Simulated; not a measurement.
# Al2O3: random displacements, part 2 of 2

This session takes Al2O3 and sets out to compute energies and forces of randomly disturbed cells.

DFT LDA, scalar-relativistic, plane waves, PAW. Earlier steps stand in the parts before.

**6. rms move = 0.480 Å**

Input file input.yaml:

```yaml
crystal:
  lattice:
    - [2.829125634, 0.0083138271, -0.0108887026]
    - [-1.4073628316, 2.4365097007, 0.0153845977]
    - [-0.0358337076, 0.0377730567, 9.3050410438]
  atoms:
    - { symbol: Al, position: [0.097989565, 0.1647760687, 0.1751594314] }
    - { symbol: Al, position: [-0.1398052796, -0.2812737645, 0.8563164627] }
    - { symbol: O, position: [0.4101874, 0.633297056, 0.1788389001] }
    - { symbol: O, position: [0.6018397008, 0.3185899794, -0.0030756016] }
    - { symbol: O, position: [0.3631219471, 0.8312773271, 0.7927608073] }
basis:
  ecutwfc: 420
kpoints:
  mp_grid: { grid: [12, 12, 4] }
hamiltonian:
  xc: lda
scf:
  occupations: { method: gaussian, width: 0.05 }
output:
  forces: true
  stress: true
  eigenvalues: true
  write_density: true
  write_potential: true
  elf: true
  volumetric_format: npy
```

Launch:

```console
dft run input.yaml --threads 1 --pin off --max-ram 2560MiB --backend cpu --events-out ev --progress --plain --runs-dir out
```

Output:

```text
Warning: RAYON_NUM_THREADS=1 ignored (pool sized by the plan → 1); use --threads N
Engine: dft, x86_64-unknown-linux-gnu
Pseudopotentials: kind: paw
Pseudopotential: Al, paw, valence charge 3, recommended cutoff 420 eV (normal), Al.paw
Pseudopotential: O, paw, valence charge 6, recommended cutoff 420 eV (normal), O.paw
Functional definition: SPW92
  exchange = slater_x
  correlation = pw_c
Crystal: 5 atoms, lattice volume = 64.248 Å³
Basis set: ecut = 420 eV, 1273 PW (Γ)
Bands: 17, of which v1, the nominal top of the filled ones, is band 12 counted from 1 (11 counted from 0)
Symmetry: 1 space group operations
Space group: P1 (ITA 1), of the structure as read, at distance tolerance 4.0e-5 Å
k-points: 292 of 576 (time reversal used)
Non-local potential: Al, projectors of the file, l = 0: 2, l = 1: 2, l = 2: 1
Non-local potential: O, projectors of the file, l = 0: 2, l = 1: 2, l = 2: 1
PAW form: soft (Blöchl's): semilocal exchange-correlation on the pseudo side does not see the compensation charge
PAW frozen core: Al, regenerated for the run's functional, and the local potential with it (the file was generated under x = pbe(κ = 0.804, μ = 0.2195149727645171), c = pbe(β = 0.06672455060314922))
PAW frozen core: O, regenerated for the run's functional, and the local potential with it (the file was generated under x = pbe(κ = 0.804, μ = 0.2195149727645171), c = pbe(β = 0.06672455060314922))
PAW one-centre angular grid: Al, 110 points (default); XC on 64 Gauss nodes
PAW one-centre angular grid: O, 110 points (default); XC on 64 Gauss nodes
Initial density: superposition of atomic densities (neutral atoms: chi_scale 0, normalization atom), corrected by the library's trained network
Initial wavefunctions: pseudopotential atomic-orbital guess
Functional: x = slater, c = lda
SCF iter   1: F=—  HF=-2681.626101 eV  |F-HF|=—  |Δ(HF+E_count)|=         —  Δρ=1.75e-2  dr2=5.67e-1  ethr=1.77e-3  ⟨swp⟩=7.9  Hψ=34602  notcnv=0
preconditioner: auto → none  [insulator: Δε(μ)=1.615 eV  Ē_g=14.937 eV  σ=0.050 eV  W_gap=1.00  n_scr=6 (ndim 8)  ℏωp=22.7 eV  f_vac=0.286  D(μ)=0.00/eV (n_scr^D=0)  ε∞_Penn≈3.3]
SCF iter   2: F=—  HF=-2681.560341 eV  |F-HF|=—  |Δ(HF+E_count)|=   6.58e-2  Δρ=2.29e-2  dr2=9.71e-1  ethr=1.77e-3  ⟨swp⟩=2.8  Hψ=11443  notcnv=0  defer=292
SCF iter   3: F=—  HF=-2681.464188 eV  |F-HF|=—  |Δ(HF+E_count)|=   9.62e-2  Δρ=9.50e-3  dr2=1.03e-1  ethr=1.77e-3  ⟨swp⟩=3.0  Hψ=10350  notcnv=0  defer=291
SCF iter   4: F=—  HF=-2681.444145 eV  |F-HF|=—  |Δ(HF+E_count)|=   2.00e-2  Δρ=4.25e-3  dr2=1.38e-2  ethr=4.29e-4  ⟨swp⟩=1.9  Hψ=8025  notcnv=0  defer=292
SCF iter   5: F=—  HF=-2681.441574 eV  |F-HF|=—  |Δ(HF+E_count)|=   2.57e-3  Δρ=1.26e-3  dr2=2.26e-3  ethr=5.73e-5  ⟨swp⟩=2.3  Hψ=8177  notcnv=0  defer=292
SCF iter   6: F=—  HF=-2681.441276 eV  |F-HF|=—  |Δ(HF+E_count)|=   2.98e-4  Δρ=5.81e-4  dr2=5.93e-4  ethr=9.43e-6  ⟨swp⟩=1.1  Hψ=6709  notcnv=0  defer=292
SCF iter   7: F=—  HF=-2681.441175 eV  |F-HF|=—  |Δ(HF+E_count)|=   1.02e-4  Δρ=8.61e-5  dr2=4.07e-6  ethr=2.47e-6  ⟨swp⟩=2.0  Hψ=6971  notcnv=0  defer=292
SCF iter   8: F=—  HF=-2681.441175 eV  |F-HF|=—  |Δ(HF+E_count)|=   3.40e-7  Δρ=4.30e-5  dr2=1.08e-6  ethr=1.70e-8  ⟨swp⟩=2.2  Hψ=8731  notcnv=0  defer=292
SCF iter   9: F=—  HF=-2681.441174 eV  |F-HF|=—  |Δ(HF+E_count)|=   9.70e-8  Δρ=2.40e-5  dr2=7.10e-7  ethr=4.49e-9  ⟨swp⟩=2.5  Hψ=8052  notcnv=0  defer=292
SCF iter  10: F=-2681.441174 eV  HF=-2681.441174 eV  |F-HF|=4.91e-8  |Δ(HF+E_count)|=   1.19e-7  Δρ=6.23e-6  dr2=5.39e-8  ethr=4.17e-10  ⟨swp⟩=15.0  Hψ=42651  notcnv=0
SCF 1 converged in 10 iterations: F = -2681.441174 eV  dr2 = 5.39e-8
SCF converged after 10 iterations
Free energy (F): -2681.441174 eV
Harris-Foulkes:  -2681.441174 eV  (|F-HF|=4.91e-8)
Internal energy: -2681.441174 eV  (E = F + TS)
E sigma→0 (E₀):  -2681.441174 eV
Fermi energy:    4.920356 eV
--- Per-component energies (eV) ---
  E_band       = -87.673511
  E_kinetic    = 611.469044
  E_local      = -3204.642388  (includes V_loc(G=0)·N_el)
  E_nonlocal   = 186.436577
  E_hartree    = 1398.627638
  E_xc         = -304.447952
  E_vxc        = -348.127042  (∫ρ·V_xc dr)
  E_paw        = -1339.541673  (= ΣΔE_a)
  E_vpaw       = -130.063289  (= ΣTr[D̂ρ^β])
  E_aug_tail   = 0.008007  (compensation charges beyond the density's cutoff)
  E_ewald      = -29.752626
  E_core_change = 0.402198  (= ΣΔE_core)
  E_smearing   = -0.000000  (= −TS)
  E_closure    = -0.000000  (closes the sum)
  Σ components = -2681.441174   (vs F -2681.441174, Δ=0.00e0)
--- Forces (eV/Å), atoms counted from 1 ---
  atom   1  Al   -12.41082947   -69.42785901    -8.96457197
  atom   2  Al   -11.89556940    -1.71423412     4.65231511
  atom   3  O     11.59938368    70.47180369     8.98959054
  atom   4  O      0.61568864    -2.01034102     3.80253926
  atom   5  O     12.09136546     2.68055478    -8.48003931
  max |Σ_I F_I| component: 1.66e-4 eV/Å
--- Stress (GPa, compression-positive) ---
       55.280252      43.071245     -20.879625
       43.071247     214.844504       3.944847
      -20.879625       3.944847      24.785020
  P = ⅓ Tr σ = 98.3033 GPa (983.033 kbar)
--- Band table (eV; the first three rows and the last of 292) ---
  k-point 0: bands = ["-18.1422", "-14.8078", "-12.4170", "-3.5384", "-2.3142", "-1.7684", "0.0806", "1.1857", "2.0795", "2.9386", "3.9188", "4.4357", "5.3336", "8.9686", "9.7105", "12.3170", "12.8130"]
  k-point 1: bands = ["-18.1422", "-14.8078", "-12.4169", "-3.5403", "-2.3140", "-1.7682", "0.0962", "1.1858", "2.0517", "2.9387", "3.9187", "4.4027", "5.4322", "8.6229", "10.1797", "12.0253", "12.8693"]
  k-point 2: bands = ["-18.1422", "-14.8078", "-12.4168", "-3.5425", "-2.3138", "-1.7679", "0.1121", "1.1861", "2.0235", "2.9389", "3.9188", "4.3748", "5.5298", "8.3941", "10.6247", "11.6651", "12.9003"]
  k-point 291: bands = ["-16.8306", "-13.3351", "-12.0072", "-5.7234", "-3.0980", "-2.5299", "-2.0722", "0.6458", "1.1726", "2.0987", "2.4797", "4.3429", "8.4458", "9.5099", "11.8826", "12.2024", "13.8388"]
```

Run time: 44 s. Hardware: 1 thread of Intel Xeon Platinum 8259CL at 2.50GHz (Skylake/Cascade Lake), shared host; peak memory 0.62 GiB.

Density in a lattice plane of the grid's cell (edges 2.83 and 2.81 Å, at 0.175 of the third edge), which holds Al and O.

Values in e/Å³, 12 rows by 12 columns:
```
0.14 0.14 0.21 0.34 0.55 0.92 1.28 1.38 1.13 0.74 0.41 0.22
0.16 0.21 0.35 0.66 1.34 2.48 3.20 2.77 1.65 0.86 0.43 0.23
0.18 0.29 0.61 1.47 3.33 5.23 5.55 3.91 1.76 0.76 0.36 0.20
0.21 0.44 1.17 3.13 6.11 7.50 6.48 3.70 1.32 0.53 0.25 0.17
0.28 0.73 2.03 4.87 7.88 7.92 5.37 2.37 0.76 0.31 0.17 0.17
0.37 0.95 2.38 4.81 6.64 5.51 2.98 1.15 0.40 0.19 0.14 0.19
0.39 0.81 1.59 2.66 3.17 2.31 1.18 0.50 0.22 0.14 0.14 0.22
0.25 0.33 0.49 0.72 0.87 0.71 0.43 0.23 0.14 0.13 0.15 0.20
0.10 0.09 0.12 0.19 0.28 0.29 0.23 0.17 0.14 0.15 0.15 0.13
0.07 0.07 0.07 0.09 0.16 0.20 0.19 0.19 0.19 0.20 0.17 0.10
0.10 0.09 0.08 0.11 0.18 0.23 0.26 0.30 0.33 0.32 0.23 0.13
0.13 0.10 0.12 0.19 0.28 0.37 0.50 0.60 0.62 0.51 0.32 0.18
```
Columns run along the first of these edges and rows up along the second, over one cell in 12 and 12 even steps from the bottom left corner. Atoms in the plane (fractional): Al at (0.10, 0.16), O at (0.41, 0.63).

ELF in the same plane.

Values, 12 rows by 12 columns:
```
0.03 0.07 0.30 0.56 0.67 0.75 0.81 0.84 0.87 0.82 0.51 0.11
0.08 0.24 0.53 0.71 0.79 0.79 0.79 0.84 0.87 0.82 0.57 0.19
0.14 0.39 0.67 0.78 0.75 0.61 0.62 0.77 0.84 0.74 0.44 0.16
0.21 0.55 0.77 0.78 0.56 0.31 0.48 0.74 0.79 0.57 0.24 0.11
0.35 0.70 0.83 0.77 0.53 0.46 0.67 0.78 0.67 0.34 0.12 0.12
0.48 0.78 0.85 0.80 0.73 0.77 0.82 0.73 0.43 0.16 0.08 0.17
0.43 0.63 0.69 0.72 0.80 0.85 0.76 0.49 0.19 0.09 0.09 0.19
0.11 0.12 0.16 0.29 0.54 0.61 0.43 0.20 0.09 0.08 0.09 0.10
0.00 0.00 0.00 0.02 0.10 0.18 0.15 0.11 0.11 0.11 0.07 0.02
0.00 0.01 0.01 0.00 0.03 0.09 0.13 0.17 0.21 0.21 0.11 0.01
0.02 0.01 0.00 0.03 0.14 0.23 0.31 0.40 0.49 0.48 0.23 0.02
0.02 0.01 0.05 0.25 0.43 0.52 0.63 0.72 0.77 0.74 0.38 0.05
```
Columns run along the first of these edges and rows up along the second, over one cell in 12 and 12 even steps from the bottom left corner. Atoms in the plane (fractional): Al at (0.10, 0.16), O at (0.41, 0.63).

Both are smooth fields of the valence electrons: close to the nuclei they are not physical.

The highest ELF values outside the cores: 0.89 beside O, off the lines to its neighbours, 0.6 Å from O; 0.88 on the O–Al line, 0.7 Å from O; 0.84 in the shell around O, 0.7 Å from O.

**7. All points together**

Collected from the runs (energy zero: the undisturbed cell):

```csv
rms move (Å),ΔE (meV/atom),largest force (eV/Å),shortest distance (Å),pressure (GPa),gap on the mesh (eV)
0.000,0.0,0.00,1.77,0.0,5.18
0.045,28.5,2.03,1.69,1.8,5.26
0.107,217.9,5.84,1.56,18.6,5.83
0.170,322.8,6.62,1.57,9.3,4.09
0.480,3424.2,71.98,1.17,98.3,0.83
```

**8. Results**

The summary covers parts 1 to 2.

| quantity | value |
| --- | --- |
| costliest cell | 3424.2 meV/atom at an rms move of 0.480 Å |

In words: The cost runs from 28.5 to 3424.2 meV/atom. Energy over the square of the rms move lies between 11.1 and 19.1 eV/Å² per atom; a harmonic solid under isotropic random moves would keep it roughly constant, while strain and close contacts change it. The gap on the mesh stays between 0.83 and 5.83 eV. Layers here are held mostly by dispersion, which this level lacks, so their spacing and the stiffness across them are unreliable there. Where forces pass 15 eV/Å atoms stand far too close, the PAW spheres overlap strongly and those numbers are rough.
